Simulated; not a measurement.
# GaAs: properties at the relaxed cell

Aim: for GaAs, compute bands, density of states and charges, locate the band edges and the effective masses and compare with the cell as listed.

Program: an electronic-structure code. Level of theory: DFT PBE, scalar-relativistic, plane waves, PAW. These are calculated values, not measurements.

1 further run of the same task is left out (set aside as unsound or not needed).

### Step 1. The starting structure

The structure is hexagonal, space group P6_3mc (No. 186). The conventional cell has a = 4.049 Å, b = 4.049 Å, c = 6.673 Å, α = 90.00°, β = 90.00°, γ = 120.00°. Ga (site symmetry 3m) is surrounded by 4 As at 2.48 to 2.50 Å. As (site symmetry 3m) is surrounded by 4 Ga at 2.48 to 2.50 Å.

Structure file:

```
Ga As
1.0
     4.04920    0.00000    0.00000
    -2.02460    3.50671    0.00000
     0.00000    0.00000    6.67298
Ga As
2 2
Direct
  0.33333 0.66667 0.99991
  0.66667 0.33333 0.49991
  0.33333 0.66667 0.37409
  0.66667 0.33333 0.87409
```

It goes back to an entry of the Materials Project, which need not be the stable form.

This cell was relaxed beforehand with the same method: volume 23.69 Å³/atom, gap on the mesh 0.18 eV.

### Step 2. Electronic structure at the relaxed geometry

Contents of input.yaml:

```yaml
crystal:
  lattice:
    - [4.049201775, 0.0, 0.0]
    - [-2.0246008875, 3.5067116022, 0.0]
    - [0.0, 0.0, 6.6729782193]
  atoms:
    - { symbol: Ga, position: [0.3333333333, 0.6666666667, 0.9999088536] }
    - { symbol: Ga, position: [0.6666666667, 0.3333333333, 0.4999088536] }
    - { symbol: As, position: [0.3333333333, 0.6666666667, 0.3740911464] }
    - { symbol: As, position: [0.6666666667, 0.3333333333, 0.8740911464] }
basis:
  ecutwfc: 420
kpoints:
  mp_grid: { grid: [12, 12, 6] }
  band_path:
    path:
      - [[0.0, 0.0, 0.0], [0.5, 0.0, 0.0], [0.33333333, 0.33333333, 0.0], [0.0, 0.0, 0.0], [0.0, 0.0, 0.5], [0.5, 0.0, 0.5], [0.33333333, 0.33333333, 0.5], [0.0, 0.0, 0.5]]
      - [[0.5, 0.0, 0.5], [0.5, 0.0, 0.0]]
      - [[0.33333333, 0.33333333, 0.5], [0.33333333, 0.33333333, 0.0]]
    npoints: 14
hamiltonian:
  xc: pbe
scf:
  occupations: { method: gaussian, width: 0.02 }
  n_extra_bands: 10
output:
  forces: true
  stress: true
  eigenvalues: true
  populations: true
  dos: { projected: true, de: 0.02, nscf_kmesh: { grid: [18, 18, 9] } }
  bader: true
```

Command:

```sh
> dft run input.yaml --threads 1 --pin off --max-ram 2560MiB --backend cpu --events-out ev --progress --plain --runs-dir out
```

Output:

```text
Warning: RAYON_NUM_THREADS=1 ignored (pool sized by the plan → 1); use --threads N
scf.n_extra_bands = 10 over 28 filled bands (N_el = 56.0): the run solves 38 bands
Engine: dft, aarch64-unknown-linux-gnu
Pseudopotentials: kind: paw
Pseudopotential: Ga, paw, valence charge 13, recommended cutoff 420 eV (normal), Ga.paw
Pseudopotential: As, paw, valence charge 15, recommended cutoff 420 eV (normal), As.paw
Functional definition: PBE
  parameter kappa = 0.804
  parameter beta = 0.06672455060314922
  exchange = pbe_x(kappa = kappa, mu = beta*pi^2/3)
  correlation = pbe_c(beta = beta)
Crystal: 4 atoms, lattice volume = 94.752 Å³
Basis set: ecut = 420 eV, 1811 PW (Γ), exchange–correlation on 60×60×90 points (8 copies of the dense FFT grid, shifted against one another)
Bands: 38, of which v1, the nominal top of the filled ones, is band 28 counted from 1 (27 counted from 0)
Symmetry: 12 space group operations
Space group: P63mc (ITA 186), of the structure as read, at distance tolerance 4.6e-5 Å
k-points: 76 of 864 (time reversal used)
Non-local potential: Ga, projectors of the file, l = 0: 2, l = 1: 2, l = 2: 3, l = 3: 1
Non-local potential: As, projectors of the file, l = 0: 2, l = 1: 2, l = 2: 3, l = 3: 1
PAW form: soft (Blöchl's): semilocal exchange-correlation on the pseudo side does not see the compensation charge
PAW one-centre angular grid: Ga, 590 points (default); XC on 64 Gauss nodes
PAW one-centre angular grid: As, 590 points (default); XC on 64 Gauss nodes
Initial density: superposition of atomic densities (neutral atoms: chi_scale 0, normalization atom), corrected by the library's trained network
Initial wavefunctions: pseudopotential atomic-orbital guess
Functional: x = pbe(κ = 0.804, μ = 0.2195149727645171), c = pbe(β = 0.06672455060314922)
SCF iter   1: F=—  HF=-17279.675877 eV  |F-HF|=—  |Δ(HF+E_count)|=         —  Δρ=1.65e-3  dr2=4.29e-3  ethr=1.77e-3  ⟨swp⟩=6.0  Hψ=11165  notcnv=0
preconditioner: auto → Resta (q_TF=auto, 2.499 Å⁻¹)  ε∞=3.0  [insulator: Δε(μ)=0.168 eV  Ē_g=16.110 eV  σ=0.020 eV  W_gap=1.00  n_scr=22 (ndim 8)  ℏωp=22.9 eV  f_vac=0.096  D(μ)=0.00/eV (n_scr^D=0)  ε∞_Penn≈3.0]
SCF iter   2: F=—  HF=-17279.674014 eV  |F-HF|=—  |Δ(HF+E_count)|=   1.86e-3  Δρ=9.30e-4  dr2=9.59e-4  ethr=7.67e-6  ⟨swp⟩=2.0  Hψ=5360  notcnv=0  defer=264
SCF iter   3: F=—  HF=-17279.673841 eV  |F-HF|=—  |Δ(HF+E_count)|=   1.73e-4  Δρ=3.68e-4  dr2=2.17e-4  ethr=1.71e-6  ⟨swp⟩=2.0  Hψ=4009  notcnv=0  defer=264
SCF iter   4: F=—  HF=-17279.673877 eV  |F-HF|=—  |Δ(HF+E_count)|=   3.66e-5  Δρ=1.62e-4  dr2=2.81e-5  ethr=3.87e-7  ⟨swp⟩=2.0  Hψ=3223  notcnv=0  defer=264
SCF iter   5: F=—  HF=-17279.673899 eV  |F-HF|=—  |Δ(HF+E_count)|=   2.15e-5  Δρ=4.50e-5  dr2=2.08e-6  ethr=5.01e-8  ⟨swp⟩=2.0  Hψ=3992  notcnv=0  defer=264
SCF iter   6: F=-17279.673900 eV  HF=-17279.673900 eV  |F-HF|=9.30e-8  |Δ(HF+E_count)|=   1.60e-6  Δρ=8.49e-6  dr2=6.97e-8  ethr=1.79e-10  ⟨swp⟩=6.8  Hψ=14484  notcnv=0
SCF 1 converged in 6 iterations: F = -17279.673900 eV  dr2 = 6.97e-8
NSCF: frozen V_eff on 129 k-points
NSCF: frozen V_eff on 185 k-points
SCF converged after 6 iterations
Free energy (F): -17279.673900 eV
Harris-Foulkes:  -17279.673900 eV  (|F-HF|=9.30e-8)
Internal energy: -17279.673900 eV  (E = F + TS)
E sigma→0 (E₀):  -17279.673900 eV
Fermi energy:    7.730324 eV
--- Per-component energies (eV) ---
  E_band       = -654.319336
  E_kinetic    = 436.458417
  E_local      = -7983.012744  (includes V_loc(G=0)·N_el)
  E_nonlocal   = -491.401434
  E_hartree    = 4008.473928
  E_xc         = -295.643313
  E_vxc        = -273.242372  (∫ρ·V_xc dr)
  E_paw        = -7649.038120  (= ΣΔE_a)
  E_vpaw       = -360.071061  (= ΣTr[D̂ρ^β])
  E_aug_tail   = -0.000194  (compensation charges beyond the density's cutoff)
  E_ewald      = -5305.510441
  E_smearing   = -0.000000  (= −TS)
  E_closure    = 0.000000  (closes the sum)
  Σ components = -17279.673900   (vs F -17279.673900, Δ=0.00e0)
--- Forces (eV/Å), atoms counted from 1 ---
  atom   1  Ga     0.00000000    -0.00000000     0.00196233
  atom   2  Ga    -0.00000000     0.00000000     0.00196233
  atom   3  As     0.00000000    -0.00000000    -0.00198098
  atom   4  As    -0.00000000     0.00000000    -0.00198098
  max |Σ_I F_I| component: 3.73e-5 eV/Å
--- Stress (GPa, compression-positive) ---
        0.027525       0.000000       0.000000
        0.000000       0.027525       0.000000
       -0.000000      -0.000000       0.040378
  P = ⅓ Tr σ = 0.0318 GPa (0.318 kbar)
--- Band table (eV; the first three rows and the last of 76) ---
  k-point 0: bands = ["-27.5306", "-27.5304", "-27.5281", "-27.5281", "-27.5278", "-27.5278", "-27.5206", "-27.5206", "-27.5201", "-27.5201", "-7.2235", "-7.1574", "-7.1549", "-7.1549", "-7.1440", "-7.1440", "-7.0951", "-7.0951", "-7.0846", "-7.0846", "-4.8520", "-3.2443", "1.1650", "6.4627", "6.4627", "7.4692", "7.6413", "7.6413", "7.8179", "8.2552", "11.1351", "11.1351", "11.4838", "12.9655", "12.9655", "14.8241", "15.6544", "15.6544"]
  k-point 1: bands = ["-27.5306", "-27.5304", "-27.5281", "-27.5281", "-27.5278", "-27.5278", "-27.5206", "-27.5206", "-27.5202", "-27.5202", "-7.2193", "-7.1622", "-7.1543", "-7.1543", "-7.1449", "-7.1449", "-7.0943", "-7.0943", "-7.0852", "-7.0852", "-4.7766", "-3.4128", "1.4852", "6.2149", "6.5250", "6.5250", "7.5369", "7.5369", "8.3401", "8.8500", "11.2393", "11.2393", "11.4365", "12.7902", "12.7902", "15.0528", "15.9005", "15.9005"]
  k-point 2: bands = ["-27.5305", "-27.5304", "-27.5280", "-27.5280", "-27.5279", "-27.5279", "-27.5205", "-27.5205", "-27.5203", "-27.5203", "-7.2078", "-7.1749", "-7.1526", "-7.1526", "-7.1472", "-7.1472", "-7.0921", "-7.0921", "-7.0868", "-7.0868", "-4.5567", "-3.7973", "2.3194", "4.7982", "6.7036", "6.7036", "7.2785", "7.2785", "8.5862", "9.2433", "11.5213", "11.5213", "11.9643", "12.3825", "12.3825", "14.6594", "15.5088", "16.6078"]
  k-point 75: bands = ["-27.5299", "-27.5299", "-27.5278", "-27.5278", "-27.5277", "-27.5277", "-27.5201", "-27.5201", "-27.5201", "-27.5201", "-7.2365", "-7.2365", "-7.1312", "-7.1312", "-7.1294", "-7.1294", "-7.0924", "-7.0924", "-7.0918", "-7.0918", "-2.6912", "-2.6912", "1.1051", "1.1051", "4.0111", "4.0111", "5.9921", "5.9921", "9.6417", "9.6417", "12.3973", "12.3973", "13.6874", "13.6874", "14.9764", "14.9764", "15.6179", "15.6179"]
--- Löwdin populations: 4 sites ---
  site symbol       q [e]
     0     Ga     12.9357
     1     Ga     12.9357
     2     As     15.0233
     3     As     15.0233
  spilling = 0.001465 (of n_electrons = 56.000000)
--- Bader charges: 4 sites ---
  site symbol  charge [e]  shift [e]
     0     Ga      0.6806     0.0000
     1     Ga      0.6806     0.0000
     2     As     -0.6806     0.0000
     3     As     -0.6807     0.0000
  estimated error of the sums over rays = 4.1e-4 e
```

Wall time 2.2 min (1 thread of Arm Neoverse V1, shared host); peak memory 0.63 GiB.

Per atom:

| atom | Löwdin electrons | Bader charge (e) | Bader volume (Å³) |
| --- | --- | --- | --- |
| Ga1 | 12.94 | +0.68 | 17.9 |
| Ga2 | 12.94 | +0.68 | 17.9 |
| As3 | 15.02 | -0.68 | 29.5 |
| As4 | 15.02 | -0.68 | 29.5 |

bands.tsv at the labelled points (eV, zero at the valence-band top; the bands nearest the gap):

```
point  band 25  band 26  band 27  band 28  band 29  band 30  band 31  band 32
    Γ    -1.18    -0.17     0.00     0.00     0.18     0.61     3.49     3.49
    M    -3.90    -2.57    -2.27    -1.15     1.36     2.18     3.79     4.55
    K    -4.28    -2.89    -2.89    -2.66     2.35     4.49     4.49     6.12
    Γ    -1.18    -0.17     0.00     0.00     0.18     0.61     3.49     3.49
    A    -0.67    -0.67    -0.67    -0.67     1.31     1.31     4.28     4.28
    L    -2.10    -2.10    -1.98    -1.98     1.26     1.26     2.96     2.96
    H    -3.63    -3.63    -1.65    -1.65     2.00     2.00     4.76     4.76
    A    -0.67    -0.67    -0.67    -0.67     1.31     1.31     4.28     4.28
    L    -2.10    -2.10    -1.98    -1.98     1.26     1.26     2.96     2.96
    M    -3.90    -2.57    -2.27    -1.15     1.36     2.18     3.79     4.55
    H    -3.63    -3.63    -1.65    -1.65     2.00     2.00     4.76     4.76
    K    -4.28    -2.89    -2.89    -2.66     2.35     4.49     4.49     6.12
```

Highest filled and lowest empty level along the path:

```
distance (1/Å)  highest filled (eV)  lowest empty (eV)
          0.00                 0.00               0.18
          0.26                -0.26               1.55
          0.51                -0.77               1.64
          0.77                -1.11               1.40
          0.97                -1.27               1.52
          1.12                -1.89               2.57
          1.27                -2.46               2.53
          1.41                -2.66               2.35
          1.71                -1.92               2.90
          2.00                -0.89               2.38
          2.30                -0.10               1.10
          2.51                -0.02               0.59
          2.65                -0.17               0.75
          2.78                -0.41               0.99
          2.92                -0.67               1.31
          3.17                -1.00               2.27
          3.43                -1.57               1.87
          3.69                -1.93               1.34
          3.89                -1.91               1.35
          4.04                -1.80               1.77
          4.18                -1.70               1.98
          4.33                -1.65               2.00
          4.63                -1.90               2.26
          4.92                -1.74               2.80
          5.22                -0.80               1.85
          5.40                -1.90               1.16
          5.53                -1.58               1.08
          5.67                -1.30               1.43
          5.80                -1.16               1.37
          5.90                -1.73               2.11
          6.04                -2.19               2.88
          6.17                -2.69               2.59
          6.31                -2.66               2.35
```

States per cell in windows of 1 eV, from dos.tsv and pdos.tsv (zero at the valence-band top):

```csv
from,to,total,Ga 4s,Ga 4p,As 4s,As 4p
-6,-5,1.21,0.47,0.09,0.13,0.51
-5,-4,0.55,0.16,0.07,0.08,0.25
-4,-3,1.83,0.12,0.62,0.06,1.02
-3,-2,2.77,0.09,0.88,0.04,1.72
-2,-1,3.01,0.04,0.84,0.02,2.07
-1,0,0.73,0.00,0.15,0.00,0.56
0,1,0.02,0.00,0.00,0.00,0.00
1,2,1.49,0.39,0.45,0.20,0.36
2,3,2.15,0.50,0.61,0.23,0.65
3,4,2.44,0.23,1.14,0.13,0.61
4,5,2.68,0.15,1.40,0.11,0.64
5,6,2.40,0.10,1.20,0.10,0.56
```

A further 46 or so states lie below the table's range.

(Part 1 of 2 ends here.)
